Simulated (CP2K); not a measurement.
**C8H18 (2,3,3-trimethylpentane): a chain of runs**

We compute a geometry optimisation (singlet C8H18, PDG), then energy and forces (doublet [C8H18]−, PDG), then a structure relaxation (doublet [C8H18]−, PDG), then energy and forces (singlet C8H18, PDG) of C8H18. 

Program for the calculation: CP2K 2026.2.

2 further runs of the same task are left out: 2 that didn't finish.

**The experiment to reproduce.**

From CRC Handbook of Chemistry and Physics, for the gas at 298.15 K: heat of formation -51.7 kcal/mol.

How close the calculation comes is told below.

## (1) The system as given

C8H18 has 26 atoms, charge 0, and is taken as a singlet. SMILES: `CCC(C)(C)C(C)C`. Geometry: relaxed at PBE0-D4/def2-TZVP. This is one conformer, not always the lowest. The run starts from this shape.

Some bond lengths: C1–C2 1.520 Å, C2–C3 1.540 Å, C3–C4 1.530 Å, C3–C5 1.528 Å, C3–C6 1.551 Å, C6–C7 1.525 Å, C6–C8 1.524 Å, C1–H9 1.093 Å, C1–H10 1.092 Å, C1–H11 1.092 Å, C2–H12 1.096 Å, C2–H13 1.095 Å, C4–H14 1.093 Å, C4–H15 1.094 Å, C4–H16 1.091 Å, C5–H17 1.093 Å. Some angles: C1–C2–C3 116.6°, C2–C3–C4 108.8°, C2–C3–C5 107.3°, C2–C3–C6 110.9°, C4–C3–C5 108.3°, C4–C3–C6 109.6°, C5–C3–C6 111.7°, C3–C6–C7 113.6°, C3–C6–C8 113.7°, C7–C6–C8 109.1°.

## (2) A structure relaxation at PDG (run 1)

Contents of molecule.xyz:

```xyz
26

C      0.951200    -1.840700    -1.366100
C      0.297800    -1.607200    -0.014000
C     -0.482200    -0.290600     0.155500
C     -1.688000    -0.306000    -0.785400
C     -0.996900    -0.249600     1.593200
C      0.416100     0.931600    -0.168100
C     -0.294100     2.271500    -0.006800
C      1.720000     0.958700     0.620800
H      1.422100    -2.826100    -1.396400
H      0.225400    -1.802500    -2.181700
H      1.728700    -1.103700    -1.580000
H     -0.402100    -2.426200     0.188000
H      1.058600    -1.673800     0.770400
H     -1.387300    -0.225300    -1.833100
H     -2.250400    -1.236800    -0.668400
H     -2.374500     0.515900    -0.574300
H     -0.179400    -0.256400     2.318300
H     -1.617700    -1.127500     1.793500
H     -1.611000     0.633700     1.781000
H      0.678400     0.838800    -1.229500
H      0.359900     3.082700    -0.336600
H     -1.210800     2.333100    -0.595200
H     -0.549000     2.468100     1.038000
H      1.536700     1.047500     1.695100
H      2.328700     0.067800     0.457600
H      2.319800     1.823000     0.324400
```

Contents of run.inp:

```
&FORCE_EVAL
   METHOD Quickstep
   &DFT
      CHARGE 0
      MULTIPLICITY 1
      # Quickstep
      &QS
         METHOD PDG
         EPS_DEFAULT 1.0E-10
         &SE
            &COULOMB
               CUTOFF [angstrom] 50
               RC_RANGE [angstrom] 0
            &END COULOMB
            &EXCHANGE
               CUTOFF [angstrom] 50
               RC_RANGE [angstrom] 0
            &END EXCHANGE
         &END SE
      &END QS
      # isolated system
      &POISSON
         PERIODIC NONE
         POISSON_SOLVER ANALYTIC
      &END POISSON
      # self-consistent field
      &SCF
         SCF_GUESS ATOMIC
         EPS_SCF 1.0E-06
         MAX_SCF 100
         ADDED_MOS 4
         &DIAGONALIZATION
            ALGORITHM STANDARD
         &END DIAGONALIZATION
         &MIXING
            METHOD DIRECT_P_MIXING
            ALPHA 0.4
         &END MIXING
      &END SCF
      # extra output
      &PRINT
         &MOMENTS
            PERIODIC F
            REFERENCE COM
            MAX_MOMENT 1
         &END MOMENTS
         &MULLIKEN OFF
         &END MULLIKEN
         &HIRSHFELD OFF
         &END HIRSHFELD
      &END PRINT
   &END DFT
   # structure
   &SUBSYS
      # vacuum box
      &CELL
         ABC [angstrom] 16.7 17.9 16.5
         PERIODIC NONE
      &END CELL
      &TOPOLOGY
         COORD_FILE_NAME molecule.xyz
         COORD_FILE_FORMAT XYZ
         &CENTER_COORDINATES
         &END CENTER_COORDINATES
      &END TOPOLOGY
   &END SUBSYS
&END FORCE_EVAL
&MOTION
   &GEO_OPT
      OPTIMIZER BFGS
      MAX_ITER 100
      MAX_FORCE 4.5E-04
      RMS_FORCE 3.0E-04
   &END GEO_OPT
   &PRINT
      &TRAJECTORY
         &EACH
            GEO_OPT 1
         &END EACH
      &END TRAJECTORY
      &FORCES ON
         &EACH
            GEO_OPT 1
         &END EACH
      &END FORCES
      &RESTART OFF
      &END RESTART
      &RESTART_HISTORY OFF
      &END RESTART_HISTORY
   &END PRINT
&END MOTION
&GLOBAL
   PROJECT run
   RUN_TYPE GEO_OPT
   PRINT_LEVEL LOW
&END GLOBAL
```

The run is started by

```bash
$ OMP_NUM_THREADS=1 cp2k.psmp -i run.inp > run.out 2>&1
```

What it wrote:

```text
CP2K| version string:                                       CP2K version 2026.2
[...]
 GLOBAL| Method name                                                        CP2K
[...]
 GLOBAL| Run type                                                        GEO_OPT
[...]
                             - Atoms:                                         26
[...]
                             - Spherical basis functions:                     50
[...]
 Number of electrons:                                                         50
[...]
     1 P_Mix/Diag. 0.40E+00    0.0     0.82987881       -29.9189157961 -2.99E+01
[...]
  *** SCF run converged in    15 steps ***
[...]
 ENERGY| Total FORCE_EVAL ( QS ) energy [hartree]            -45.784495683769563
[...]
 OPT| Step number                                                              0
[...]
 OPT| Total energy [hartree]                                      -45.7844956838
[...]
 OPT| Step number                                                             22
[...]
 OPT| Total energy [hartree]                                      -45.7901499046
[...]
 OPT| Step number                                                             23
[...]
 OPT| Total energy [hartree]                                      -45.7901511839
[...]
 ***                    GEOMETRY OPTIMIZATION COMPLETED                      ***
[...]
     7 DIIS/Diag.  0.18E-06    0.0     0.00000031       -45.7901511839 -3.07E-08
  *** SCF run converged in     7 steps ***
  Core-core repulsion energy [eV]:                           5888.07249026597947
  Core Hamiltonian energy [eV]:                             -1825.87016644374262
  Two-electron integral energy [eV]:                       -10616.43140907630186
  Electronic energy [eV]:                                   -7134.08587098189400
  Total energy [eV]:                                        -1246.01338071591454
  Atomic reference energy [eV]:                              1243.54846833201032
  Heat of formation [kcal/mol]:                               -56.84223443406285
[...]
 SE_DIPOLE| Moment [Debye]          0.03380456      -0.00332308      -0.02022980
 SE_DIPOLE| Derivative [a.u.]       0.00000000       0.00000000       0.00000000
 ENERGY| Total FORCE_EVAL ( QS ) energy [hartree]            -45.790151183939173
[...]
```

It took 1.5 s on 1 thread of Intel Xeon 6975P-C (Granite Rapids), shared host; peak memory 0.19 GiB.

Step by step:

| step | energy from the first frame kept (eV) | largest force (eV/Å) |
| --- | --- | --- |
| 1 | 0.0000 | 0.9523 |
| 2 | -0.0323 | 0.2927 |
| 3 | -0.0360 | 0.1868 |
| 4 | -0.0388 | 0.0418 |
| 5 | -0.0394 | 0.0278 |
| 6 | -0.0403 | 0.0555 |
| 7 | -0.0410 | 0.0409 |
| 8 | -0.0414 | 0.0295 |
| 9 | -0.0418 | 0.0313 |
| 10 | -0.0421 | 0.0348 |
| 11 | -0.0425 | 0.0416 |
| 12 | -0.0430 | 0.0417 |
| 13 | -0.0436 | 0.0356 |
| 14 | -0.0442 | 0.0453 |
| 15 | -0.0449 | 0.0398 |
| 16 | -0.0455 | 0.0384 |
| 17 | -0.0458 | 0.0258 |
| 18 | -0.0460 | 0.0171 |
| 19 | -0.0461 | 0.0194 |
| 20 | -0.0462 | 0.0159 |
| 21 | -0.0463 | 0.0105 |
| 22 | -0.0463 | 0.0092 |
| 23 | -0.0463 | 0.0100 |
| 24 | -0.0463 | 0.0100 |

After the run. Some bond lengths: C1–C2 1.523 Å, C2–C3 1.545 Å, C3–C4 1.536 Å, C3–C5 1.534 Å, C3–C6 1.546 Å, C6–C7 1.530 Å, C6–C8 1.530 Å, C1–H9 1.094 Å, C1–H10 1.093 Å, C1–H11 1.094 Å, C2–H12 1.114 Å, C2–H13 1.113 Å, C4–H14 1.094 Å, C4–H15 1.094 Å, C4–H16 1.094 Å, C5–H17 1.093 Å. Some angles: C1–C2–C3 114.4°, C2–C3–C4 108.9°, C2–C3–C5 106.9°, C2–C3–C6 111.7°, C4–C3–C5 107.4°, C4–C3–C6 109.6°, C5–C3–C6 112.1°, C3–C6–C7 112.5°, C3–C6–C8 113.1°, C7–C6–C8 107.4°.

## (3) The doublet anion: energy and forces at PDG (run 2)

Contents of molecule.xyz:

```xyz
26

C      9.309696     6.966124     6.830260
C      8.678099     7.199741     8.196256
C      7.907857     8.532455     8.324115
C      6.696018     8.499687     7.380466
C      7.370266     8.601927     9.758887
C      8.803163     9.745011     7.978207
C      8.086205    11.081121     8.183501
C     10.095024     9.788361     8.795884
H      9.693006     5.948512     6.711145
H      8.619876     7.111670     5.995309
H     10.165671     7.612974     6.618365
H      8.000699     6.350404     8.444044
H      9.448854     7.116375     8.995046
H      6.933756     8.719842     6.336019
H      6.189997     7.529877     7.361865
H      5.909929     9.213277     7.645906
H      8.149115     8.612188    10.525647
H      6.727436     7.753499    10.012989
H      6.756468     9.484833     9.958184
H      9.079425     9.663130     6.882374
H      8.662207    11.930257     7.803050
H      7.117760    11.147752     7.682430
H      7.893639    11.323309     9.232367
H      9.936724     9.817620     9.876997
H     10.763599     8.941481     8.619644
H     10.700899    10.672794     8.575430
```

Contents of run.inp:

```
&force_eval
  method QS
  &dft
    charge -1
    multiplicity 2
    uks T
    &qs
      method PDG
      eps_default 1.0E-10
      &se
        &coulomb
          cutoff [angstrom] 50
          rc_range [angstrom] 0
        &end
        &exchange
          cutoff [angstrom] 50
          rc_range [angstrom] 0
        &end
      &end
    &end
    &poisson
      periodic NONE
      poisson_solver ANALYTIC
    &end
    &scf
      scf_guess ATOMIC
      eps_scf 1.0E-06
      max_scf 80
      added_mos 2
      &diagonalization
        algorithm STANDARD
      &end
      &mixing
        method DIRECT_P_MIXING
        alpha 0.4
      &end
    &end
    &print
      &moments
        periodic F
        reference COM
        max_moment 1
      &end
      &mo ON
        energies T
        occupation_numbers T
        ndigits 6
        &each
          qs_scf 0
        &end
        add_last NUMERIC
      &end
      &hirshfeld OFF
      &end
    &end
  &end
  &subsys
    &cell
      abc 16.9 18 16.5
      periodic NONE
    &end
    &topology
      coord_file_name molecule.xyz
      coord_file_format XYZ
      &center_coordinates
      &end
    &end
  &end
  &print
    &forces ON
    &end
  &end
&end

&global
  project run
  run_type ENERGY_FORCE
  print_level MEDIUM
&end
```

The run is started by

```bash
$ OMP_NUM_THREADS=1 cp2k.psmp run.inp > run.out
```

What it wrote:

```text
CP2K| version string:                                       CP2K version 2026.2
[...]
 GLOBAL| Method name                                                        CP2K
[...]
 GLOBAL| Run type                                                   ENERGY_FORCE
[...]
                             - Atoms:                                         26
[...]
                             - Spherical basis functions:                     50
[...]
 Number of electrons:                                                         26
[...]
     1 P_Mix/Diag. 0.40E+00    0.0     0.42202801       -30.1594838609 -3.02E+01
[...]
    38 DIIS/Diag.  0.38E-06    0.0     0.00000072       -45.6925734038 -1.28E-11
  *** SCF run converged in    38 steps ***
  Core-core repulsion energy [eV]:                           5888.07237946353780
  Core Hamiltonian energy [eV]:                             -1839.06671358372387
  Two-electron integral energy [eV]:                       -10584.72764032828672
  Electronic energy [eV]:                                   -7131.43053374786723
  Total energy [eV]:                                        -1243.35815428432875
  Atomic reference energy [eV]:                              1243.54846833201032
  Heat of formation [kcal/mol]:                                 4.38874654736305
[...]
 ENERGY| Total FORCE_EVAL ( QS ) energy [hartree]            -45.692573403785190
 FORCES| Atomic forces [hartree/bohr]
 FORCES|   Atom     x               y               z               |f|
 FORCES|      1  2.15775066E-03 -4.71511442E-03  5.62852163E-04   5.21584072E-03
 FORCES|      2 -2.44290670E-04 -1.30051588E-02  9.91474358E-04   1.30451851E-02
 FORCES|      3 -3.80658248E-04 -5.22185929E-03 -2.73379157E-03   5.90646523E-03
 FORCES|      4 -1.14530421E-02 -4.08754958E-03 -2.11305013E-03   1.23428204E-02
 FORCES|      5 -6.58562513E-03 -2.74623447E-03  6.85057570E-03   9.89154434E-03
 FORCES|      6  6.41707721E-03  1.52270873E-02  3.23885396E-03   1.68384453E-02
 FORCES|      7  4.74546433E-03  8.74215509E-03 -3.93799154E-03   1.06982468E-02
 FORCES|      8  6.23696735E-03  6.09340883E-03 -3.28922703E-03   9.31924929E-03
 FORCES|      9  1.04628001E-03 -1.04837466E-03 -1.73752451E-03   2.28315193E-03
 FORCES|     10 -7.23012716E-05  8.39978100E-04  9.56307394E-04   1.27487823E-03
 FORCES|     11 -1.12361602E-03  5.89192739E-04  3.42760752E-04   1.31420926E-03
 FORCES|     12  1.38747921E-03 -4.67104123E-03 -1.15599344E-04   4.87412432E-03
 FORCES|     13  6.12555784E-04 -1.08591422E-03 -8.54666897E-04   1.51158519E-03
[...]
```

It took 0.99 s on 1 thread of Intel Xeon 6975P-C (Granite Rapids), shared host; peak memory 0.19 GiB.

## (4) The doublet anion: a geometry optimisation at PDG (run 3)

molecule.xyz is that of step 3.

Contents of mol.inp:

```
&FORCE_EVAL
 METHOD QUICKSTEP
 &DFT
  CHARGE -1
  MULTIPLICITY 2
  UNRESTRICTED_KOHN_SHAM T
  &QS
   METHOD PDG
   EPS_DEFAULT 1.0E-10
   &SE
    &COULOMB
     CUTOFF [angstrom] 50
     RC_RANGE [angstrom] 0
    &END COULOMB
    &EXCHANGE
     CUTOFF [angstrom] 50
     RC_RANGE [angstrom] 0
    &END EXCHANGE
   &END SE
  &END QS
  &POISSON
   PERIODIC NONE
   POISSON_SOLVER ANALYTIC
  &END POISSON
  &SCF
   SCF_GUESS ATOMIC
   EPS_SCF 1.0E-06
   MAX_SCF 80
   ADDED_MOS 2
   &DIAGONALIZATION
    ALGORITHM STANDARD
   &END DIAGONALIZATION
   &MIXING
    METHOD DIRECT_P_MIXING
    ALPHA 0.4
   &END MIXING
  &END SCF
  &PRINT
   &MOMENTS
    PERIODIC F
    REFERENCE COM
    MAX_MOMENT 1
   &END MOMENTS
   &MULLIKEN OFF
   &END MULLIKEN
   &HIRSHFELD OFF
   &END HIRSHFELD
  &END PRINT
 &END DFT
 &SUBSYS
  &CELL
   ABC 16.9 18 16.5
   PERIODIC NONE
  &END CELL
  &TOPOLOGY
   COORD_FILE_NAME molecule.xyz
   COORD_FILE_FORMAT XYZ
   &CENTER_COORDINATES
   &END CENTER_COORDINATES
  &END TOPOLOGY
 &END SUBSYS
&END FORCE_EVAL
&MOTION
 &GEO_OPT
  OPTIMIZER BFGS
  MAX_ITER 100
  MAX_FORCE 4.5E-04
  RMS_FORCE 3.0E-04
 &END GEO_OPT
 &PRINT
  &TRAJECTORY
   &EACH
    GEO_OPT 1
   &END EACH
  &END TRAJECTORY
  &FORCES ON
   &EACH
    GEO_OPT 1
   &END EACH
  &END FORCES
  &RESTART OFF
  &END RESTART
  &RESTART_HISTORY OFF
  &END RESTART_HISTORY
 &END PRINT
&END MOTION
&GLOBAL
 PROJECT mol
 RUN_TYPE GEO_OPT
 PRINT_LEVEL LOW
&END GLOBAL
```

The run is started by

```bash
$ OMP_NUM_THREADS=1 cp2k.psmp mol.inp > mol.out
```

What it wrote:

```text
CP2K| version string:                                       CP2K version 2026.2
[...]
 GLOBAL| Method name                                                        CP2K
[...]
 GLOBAL| Run type                                                        GEO_OPT
[...]
                             - Atoms:                                         26
[...]
                             - Spherical basis functions:                     50
[...]
 Number of electrons:                                                         26
[...]
     1 P_Mix/Diag. 0.40E+00    0.0     0.42202801       -30.1594838609 -3.02E+01
[...]
  *** SCF run converged in    38 steps ***
[...]
 ENERGY| Total FORCE_EVAL ( QS ) energy [hartree]            -45.692573403785190
[...]
 OPT| Step number                                                              0
[...]
 OPT| Total energy [hartree]                                      -45.6925734038
[...]
 OPT| Step number                                                             64
[...]
 OPT| Total energy [hartree]                                      -45.7141732727
[...]
 OPT| Step number                                                             65
[...]
 OPT| Total energy [hartree]                                      -45.7141736778
[...]
 ***                    GEOMETRY OPTIMIZATION COMPLETED                      ***
[...]
     7 DIIS/Diag.  0.22E-06    0.0     0.00000089       -45.7141736778 -8.33E-11
  *** SCF run converged in     7 steps ***
  Core-core repulsion energy [eV]:                           5698.91765606579247
  Core Hamiltonian energy [eV]:                             -1836.89704264835177
  Two-electron integral energy [eV]:                       -10211.93308209846327
  Electronic energy [eV]:                                   -6942.86358369758273
  Total energy [eV]:                                        -1243.94592763179116
  Atomic reference energy [eV]:                              1243.54846833201032
  Heat of formation [kcal/mol]:                                -9.16562992001756
[...]
 SE_DIPOLE| Moment [Debye]         -0.17388870       1.23589652       0.19304139
 SE_DIPOLE| Derivative [a.u.]       0.00000000       0.00000000       0.00000000
 ENERGY| Total FORCE_EVAL ( QS ) energy [hartree]            -45.714173677796083
[...]
```

Run time: 5.1 s. Hardware: 1 thread of Intel Xeon 6975P-C (Granite Rapids), shared host; peak memory 0.19 GiB.

Step by step:

| step | energy from the first frame kept (eV) | largest force (eV/Å) |
| --- | --- | --- |
| 1 | 0.0000 | 0.7819 |
| 4 | -0.1444 | 0.9137 |
| 7 | -0.4039 | 0.5318 |
| 10 | -0.4602 | 0.1164 |
| 13 | -0.4669 | 0.1064 |
| 16 | -0.4705 | 0.0264 |
| 19 | -0.4723 | 0.0614 |
| 22 | -0.4746 | 0.0398 |
| 25 | -0.4770 | 0.0410 |
| 28 | -0.4779 | 0.0245 |
| 31 | -0.4791 | 0.0266 |
| 34 | -0.4804 | 0.0384 |
| 37 | -0.4826 | 0.0474 |
| 40 | -0.4849 | 0.0506 |
| 43 | -0.4872 | 0.0507 |
| 46 | -0.4887 | 0.0351 |
| 49 | -0.4897 | 0.0293 |
| 52 | -0.4905 | 0.0432 |
| 55 | -0.4910 | 0.0271 |
| 58 | -0.4912 | 0.0093 |
| 61 | -0.4912 | 0.0089 |
| 64 | -0.4913 | 0.0089 |
| 66 | -0.4913 | 0.0070 |

After the run. Some bond lengths: C1–C2 1.526 Å, C2–C3 1.506 Å, C3–C4 1.500 Å, C3–C5 1.502 Å, C6–C7 1.491 Å, C6–C8 1.491 Å, C1–H9 1.093 Å, C1–H10 1.093 Å, C1–H11 1.093 Å, C2–H12 1.119 Å, C2–H13 1.113 Å, C4–H14 1.094 Å, C4–H15 1.099 Å, C4–H16 1.094 Å, C5–H17 1.094 Å, C5–H18 1.099 Å. Some angles: C1–C2–C3 113.0°, C2–C3–C4 113.7°, C2–C3–C5 110.3°, C4–C3–C5 111.8°, C7–C6–C8 113.2°, C1–C2–H12 109.5°, C1–C2–H13 109.8°, C3–C2–H12 112.8°, C3–C2–H13 108.6°, C2–C1–H9 113.7°. A long bond or contact: C3–C6 2.183 Å.

(Continued in part 2 of 2.)
